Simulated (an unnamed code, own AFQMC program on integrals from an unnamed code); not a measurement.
# GeHO (doublet): quantum Monte Carlo beside coupled cluster at angle O2–Ge1–H3 = 140.2°, cc-pVDZ

How near does AFQMC come to the top of the ladder for GeHO (doublet)?

Method: cc-pVDZ, frozen cores; program: unnamed code, Gaussian basis, and an in-house AFQMC program on its integrals; all values are calculated.

To be run: PBE (unrestricted); r2SCAN (unrestricted); PBE0 (unrestricted); B3LYP (unrestricted); wB97M-V (unrestricted); B2PLYP (unrestricted); CCSD(T) on UHF; CCSDT(Q) on UHF; Phaseless AFQMC, CISD trial on UHF; Phaseless AFQMC, single-determinant trial on UHF; Free-projection AFQMC, CISD trial on UHF.

11 further runs of the same task are left out: 3 that didn't finish, 8 set aside as unsound or not needed.

### Step 1. The geometry

The geometry derives from a PBE0/def2-TZVP stationary point (not a proven minimum). One angle is set to the value named; bond lengths are kept. No spin-orbit coupling is included. The filled d shell of Ge may be among the frozen orbitals whatever the setting's name suggests; the logs give the count.

3 atoms, charge 0, spin multiplicity 2.

Atoms are counted from 1 here; the program's logs count them from 0.

Bond lengths: Ge1–O2 1.651 Å, Ge1–H3 1.599 Å. Angles: O2–Ge1–H3 140.2°.

Geometry (Å):

```xyz
3
charge 0, multiplicity 2
Ge    0.0000    0.0320    0.2793
O     0.0000   -0.2229   -1.3523
H     0.0000    1.2328    1.3350
```

### Step 2. PBE (unrestricted)

in.yaml reads:

```yaml
crystal:
  periodic: [false, false, false]
  atoms:
    - {symbol: Ge, position_ang: [0.000000, 0.031994, 0.279326]}
    - {symbol: O, position_ang: [0.000000, -0.222923, -1.352292]}
    - {symbol: H, position_ang: [0.000000, 1.232799, 1.335008]}
basis:
  gaussian: {orbitals: cc-pVDZ}
magnetization: {spin_polarized: true, initial_magnetization: 1}
hamiltonian: {xc: {name: PBE}}
output: {orbitals: {seedname: orbitals}}
```

Command:

```
dft run in.yaml --threads 1 --pin off --events-out ev --progress --plain --max-ram 1382MiB
```

Output:

```text
Functional definition: PBE
  name "PBE"
  cite "Perdew, Burke & Ernzerhof, Phys. Rev. Lett. 77, 3865 (1996) doi:10.1103/PhysRevLett.77.3865"
  parent pbe
  parameter kappa = 0.804
  parameter beta = 0.06672455060314922
  exchange = pbe_x(kappa = kappa, mu = beta*pi^2/3)
  correlation = pbe_c(beta = beta)
568 factors; their error is unknown
mean field evaluation 1: about -58558.1758 eV, gradient 4.8e1 eV
mean field evaluation 2: about -58394.7716 eV, gradient 1.4e2 eV
mean field evaluation 4: about -58566.3037 eV, gradient 1.7e1 eV
mean field evaluation 8: about -58568.1046 eV, gradient 3.8e-1 eV
mean field evaluation 16: about -58568.0898 eV, gradient 3.7e-5 eV
mean field -58568.08977946 eV, -2152.3376005181 hartree, gradient 3.7e-5 eV, S^2 0.753375; 0 other end points of the search recorded, 0 dependent functions left out
reference -58568.08980533 eV, -2152.3376014688 hartree; 21, 20 occupied and 25, 26 virtual orbitals, 568 factors
Total energy: -58568.08980533 eV, -2152.3376014688 hartree
```

Run time: 0.93 s. Hardware: 1 thread of Arm Neoverse V2, shared host.

From the report: ⟨S²⟩ of the determinant 0.753 (pure doublet: 0.75).

### Step 3. r2SCAN (unrestricted)

in.yaml: that of step 2 with these lines changed.

```diff
@@ -9,3 +9,2 @@
 magnetization: {spin_polarized: true, initial_magnetization: 1}
-hamiltonian: {xc: {name: PBE}}
-output: {orbitals: {seedname: orbitals}}
+hamiltonian: {xc: {name: r2SCAN}}
```

Launched as before.

Output:

```text
Functional definition: r2SCAN
  name "r2SCAN"
  cite "Furness, Kaplan, Ning, Perdew & Sun, J. Phys. Chem. Lett. 11, 8208 (2020) doi:10.1021/acs.jpclett.0c02405"
  cite "Furness, Kaplan, Ning, Perdew & Sun, J. Phys. Chem. Lett. 11, 9248 (2020) doi:10.1021/acs.jpclett.0c03077"
  parent r2scan
  parameter k0 = 0.174
  parameter k1 = 0.065
  parameter a1 = 4.9479
  exchange = r2scan_x(k0 = k0, k1 = k1, a1 = a1)
  correlation = r2scan_c
568 factors; their error is unknown
mean field evaluation 1: about -58568.5643 eV, gradient 4.5e1 eV
mean field evaluation 2: about -58423.0525 eV, gradient 1.3e2 eV
mean field evaluation 4: about -58576.6901 eV, gradient 1.0e1 eV
mean field evaluation 8: about -58577.3289 eV, gradient 9.3e-2 eV
mean field evaluation 16: about -58577.3176 eV, gradient 2.9e-4 eV
mean field -58577.31757674 eV, -2152.6767158134 hartree, gradient 2.4e-5 eV, S^2 0.758294; 0 other end points of the search recorded, 0 dependent functions left out
reference -58577.31758528 eV, -2152.6767161273 hartree; 21, 20 occupied and 25, 26 virtual orbitals, 568 factors
Total energy: -58577.31758528 eV, -2152.6767161273 hartree
```

It took 2.8 s on 1 thread of Arm Neoverse V2, shared host.

From the report: ⟨S²⟩ of the determinant 0.758 (pure doublet: 0.75).

### Step 4. PBE0 (unrestricted)

in.yaml: that of step 3 with these lines changed.

```diff
@@ -9,2 +9,3 @@
 magnetization: {spin_polarized: true, initial_magnetization: 1}
-hamiltonian: {xc: {name: r2SCAN}}
+hamiltonian: {xc: {name: PBE0}}
+output: {orbitals: {seedname: orbitals}}
```

Launched as before.

Output:

```text
Functional definition: PBE0
  name "PBE0"
  cite "Adamo & Barone, J. Chem. Phys. 110, 6158 (1999) doi:10.1063/1.478522"
  cite "Perdew, Burke & Ernzerhof, Phys. Rev. Lett. 77, 3865 (1996) doi:10.1103/PhysRevLett.77.3865"
  parent pbe
  parameter a = 0.25
  parameter kappa = 0.804
  parameter beta = 0.06672455060314922
  exchange = (1 - a)*pbe_x(kappa = kappa, mu = beta*pi^2/3) + a*exact_x
  correlation = pbe_c(beta = beta)
503 factors; integrals over basis functions are off by at most 1.3e-3 eV
mean field evaluation 1: about -58561.1509 eV, gradient 4.3e1 eV
mean field evaluation 2: about -58452.2079 eV, gradient 1.3e2 eV
mean field evaluation 4: about -58569.0400 eV, gradient 3.5e0 eV
mean field evaluation 8: about -58569.1438 eV, gradient 2.3e-1 eV
mean field evaluation 16: about -58569.1441 eV, gradient 4.5e-4 eV
mean field -58569.14413453 eV, -2152.3763473523 hartree, gradient 7.4e-5 eV, S^2 0.757384; 0 other end points of the search recorded, 0 dependent functions left out
reference -58569.14415409 eV, -2152.3763480710 hartree; 21, 20 occupied and 25, 26 virtual orbitals, 503 factors
Total energy: -58569.14415409 eV, -2152.3763480710 hartree
```

Wall time 1.4 s (1 thread of Arm Neoverse V2, shared host).

From the report: ⟨S²⟩ of the determinant 0.757 (pure doublet: 0.75).

### Step 5. B3LYP (unrestricted)

in.yaml: that of step 4 with these lines changed.

```diff
@@ -9,3 +9,2 @@
 magnetization: {spin_polarized: true, initial_magnetization: 1}
-hamiltonian: {xc: {name: PBE0}}
-output: {orbitals: {seedname: orbitals}}
+hamiltonian: {xc: {name: B3LYP}}
```

Launched as before.

Output (excerpt; [...] marks lines left out):

```text
Functional definition: B3LYP
  name "B3LYP"
  cite "Stephens, Devlin, Chabalowski & Frisch, J. Phys. Chem. 98, 11623 (1994) doi:10.1021/j100096a001"
  cite "Becke, Phys. Rev. A 38, 3098 (1988) doi:10.1103/PhysRevA.38.3098"
  cite "Lee, Yang & Parr, Phys. Rev. B 37, 785 (1988) doi:10.1103/PhysRevB.37.785"
  cite "Vosko, Wilk & Nusair, Can. J. Phys. 58, 1200 (1980) doi:10.1139/p80-159"
[...]
503 factors; integrals over basis functions are off by at most 1.3e-3 eV
[...]
mean field -58579.82717348 eV, -2152.7689417926 hartree, gradient 4.3e-5 eV, S^2 0.756159; 0 other end points of the search recorded, 0 dependent functions left out
reference -58579.82734819 eV, -2152.7689482129 hartree; 21, 20 occupied and 25, 26 virtual orbitals, 503 factors
Total energy: -58579.82734819 eV, -2152.7689482129 hartree
```

Run time: 1.4 s. Hardware: 1 thread of Arm Neoverse V2, shared host.

From the report: ⟨S²⟩ of the determinant 0.756 (pure doublet: 0.75).

### Step 6. wB97M-V (unrestricted)

in.yaml: that of step 5 with these lines changed.

```diff
@@ -9,2 +9,3 @@
 magnetization: {spin_polarized: true, initial_magnetization: 1}
-hamiltonian: {xc: {name: B3LYP}}
+hamiltonian: {xc: {name: wB97M-V}}
+output: {orbitals: {seedname: orbitals}}
```

The command is unchanged.

Output (excerpt; [...] marks lines left out):

```text
Functional definition: wB97M-V
  name "wB97M-V"
  cite "Mardirossian & Head-Gordon, J. Chem. Phys. 144, 214110 (2016) doi:10.1063/1.4952647"
  cite "Becke, J. Chem. Phys. 107, 8554 (1997) doi:10.1063/1.475007"
  cite "Vydrov & Van Voorhis, J. Chem. Phys. 133, 244103 (2010) doi:10.1063/1.3521275"
  # Of w^i u^j: cxij and so on, Table III.
[...]
  gx(w, u) = 1 - cx + cx01*u + cx10*w
  gss(w, u) = css00 + css04*u^4 + css10*w + css20*w^2 + css43*w^4*u^3
  gos(w, u) = cos00 + cos10*w + (cos20 + cos21*u)*w^2 + (cos60 + cos61*u)*w^6
[...]
      + integral(e_c_pw_mod_opposite_spin*gos(b97_w_opposite, b97_u_opposite)) + vv10(b, c)
503 factors; integrals over basis functions are off by at most 1.3e-3 eV
127 factors; integrals over basis functions are off by at most 4.5e-6 eV
[...]
mean field -58574.70124900 eV, -2152.5805675421 hartree, gradient 7.4e-5 eV, S^2 0.757017; 0 other end points of the search recorded, 0 dependent functions left out
reference -58574.70127848 eV, -2152.5805686258 hartree; 21, 20 occupied and 25, 26 virtual orbitals, 503 factors
Total energy: -58574.70127848 eV, -2152.5805686258 hartree
```

It took 7 s on 1 thread of Arm Neoverse V2, shared host.

From the report: ⟨S²⟩ of the determinant 0.757 (pure doublet: 0.75).

### Step 7. B2PLYP (unrestricted)

in.yaml: that of step 6 with these lines changed.

```diff
@@ -9,3 +9,3 @@
 magnetization: {spin_polarized: true, initial_magnetization: 1}
-hamiltonian: {xc: {name: wB97M-V}}
-output: {orbitals: {seedname: orbitals}}
+hamiltonian: {xc: {name: B2PLYP}}
+correlation: {electrons: outside_noble_gas}
```

Launched as before.

Output (excerpt; [...] marks lines left out):

```text
Functional definition: B2PLYP
  name "B2PLYP"
  cite "Grimme, J. Chem. Phys. 124, 034108 (2006) doi:10.1063/1.2148954"
  cite "Becke, Phys. Rev. A 38, 3098 (1988) doi:10.1103/PhysRevA.38.3098"
  cite "Lee, Yang & Parr, Phys. Rev. B 37, 785 (1988) doi:10.1103/PhysRevB.37.785"
[...]
503 factors; integrals over basis functions are off by at most 1.3e-3 eV
[...]
mean field -58562.89302391 eV, -2152.1466232743 hartree, gradient 9.6e-6 eV, S^2 0.764589; 4 other end points of the search recorded, 0 dependent functions left out
15 core orbitals not correlated: weight in the atoms' cores, before any rotation towards them, 0.987 or more for the frozen orbitals, at most 0.014 for the correlated occupied ones
reference -58562.89313532 eV, -2152.1466273682 hartree; 6, 5 occupied and 25, 26 virtual orbitals, 503 factors
second order -10.19762301 eV of doubles, -0.00000000 eV of singles
Total energy: -58565.64649353 eV, -2152.2478114162 hartree
```

Wall time 3.1 s (1 thread of Arm Neoverse V2, shared host).

From the report: ⟨S²⟩ of the determinant 0.765 (pure doublet: 0.75).

### Step 8. CCSD(T) on UHF

in.yaml: that of step 7 with these lines changed.

```diff
@@ -9,3 +9,2 @@
 magnetization: {spin_polarized: true, initial_magnetization: 1}
-hamiltonian: {xc: {name: B2PLYP}}
-correlation: {electrons: outside_noble_gas}
+correlation: {method: ccsd_t, electrons: outside_noble_gas, hamiltonian_folder: ham}
```

Same command.

Output (excerpt; [...] marks lines left out):

```text
Functional definition: HF
  name "HF"
  cite "Fock, Z. Phys. 61, 126 (1930) doi:10.1007/BF01340294"
  parent pbe
[...]
503 factors; integrals over basis functions are off by at most 1.3e-3 eV
[...]
mean field -58523.32699926 eV, -2150.6925986869 hartree, gradient 4.4e-6 eV, S^2 1.196130; 20 other end points of the search recorded, 0 dependent functions left out
determinant -58523.32699926 eV, -2150.6925986869 hartree, with singles and doubles -58531.12254548 eV, -2150.9790797268 hartree
determinant -58523.31976050 eV, -2150.6923326676 hartree, with singles and doubles -58531.16214419 eV, -2150.9805349522 hartree
determinant -58523.30341864 eV, -2150.6917321152 hartree, with singles and doubles -58531.15634527 eV, -2150.9803218458 hartree
determinant -58522.16498248 eV, -2150.6498953578 hartree, with singles and doubles -58529.04930052 eV, -2150.9028893796 hartree
[...]
determinant -58520.89484298 eV, -2150.6032185922 hartree, with singles and doubles -58527.22208248 eV, -2150.8357403552 hartree
determinant -58523.32699926 eV, -2150.6925986869 hartree, with singles and doubles -58531.16187646 eV, -2150.9805251135 hartree
determinant -58523.31976050 eV, -2150.6923326676 hartree, with singles and doubles -58531.16349915 eV, -2150.9805847464 hartree
determinant -58523.30341864 eV, -2150.6917321152 hartree, with singles and doubles -58531.16330258 eV, -2150.9805775223 hartree
[...]
15 core orbitals not correlated: weight in the atoms' cores, before any rotation towards them, 0.992 or more for the frozen orbitals, at most 0.010 for the correlated occupied ones
reference -58523.31976050 eV, -2150.6923326676 hartree; 6, 5 occupied and 25, 26 virtual orbitals, 503 factors
second order -7.66845775 eV of doubles, -0.00000000 eV of singles
cycle   1  -7.84374112 eV  change   -2.5e-6 eV  update   5.0e-6
perturbative correction -0.36444041 eV, -0.0133929380 hartree
Total energy: -58531.52794203 eV, -2150.9939777750 hartree
```

Run time: 13 s. Hardware: 1 thread of Arm Neoverse V2, shared host.

From the report: ⟨S²⟩ of the determinant 0.779 (pure doublet: 0.75); correlation -8.2082 eV; T1 0.040; largest double amplitude 0.09.

This run also writes the integrals to the folder ham.

(Part 1 of 2 ends here.)
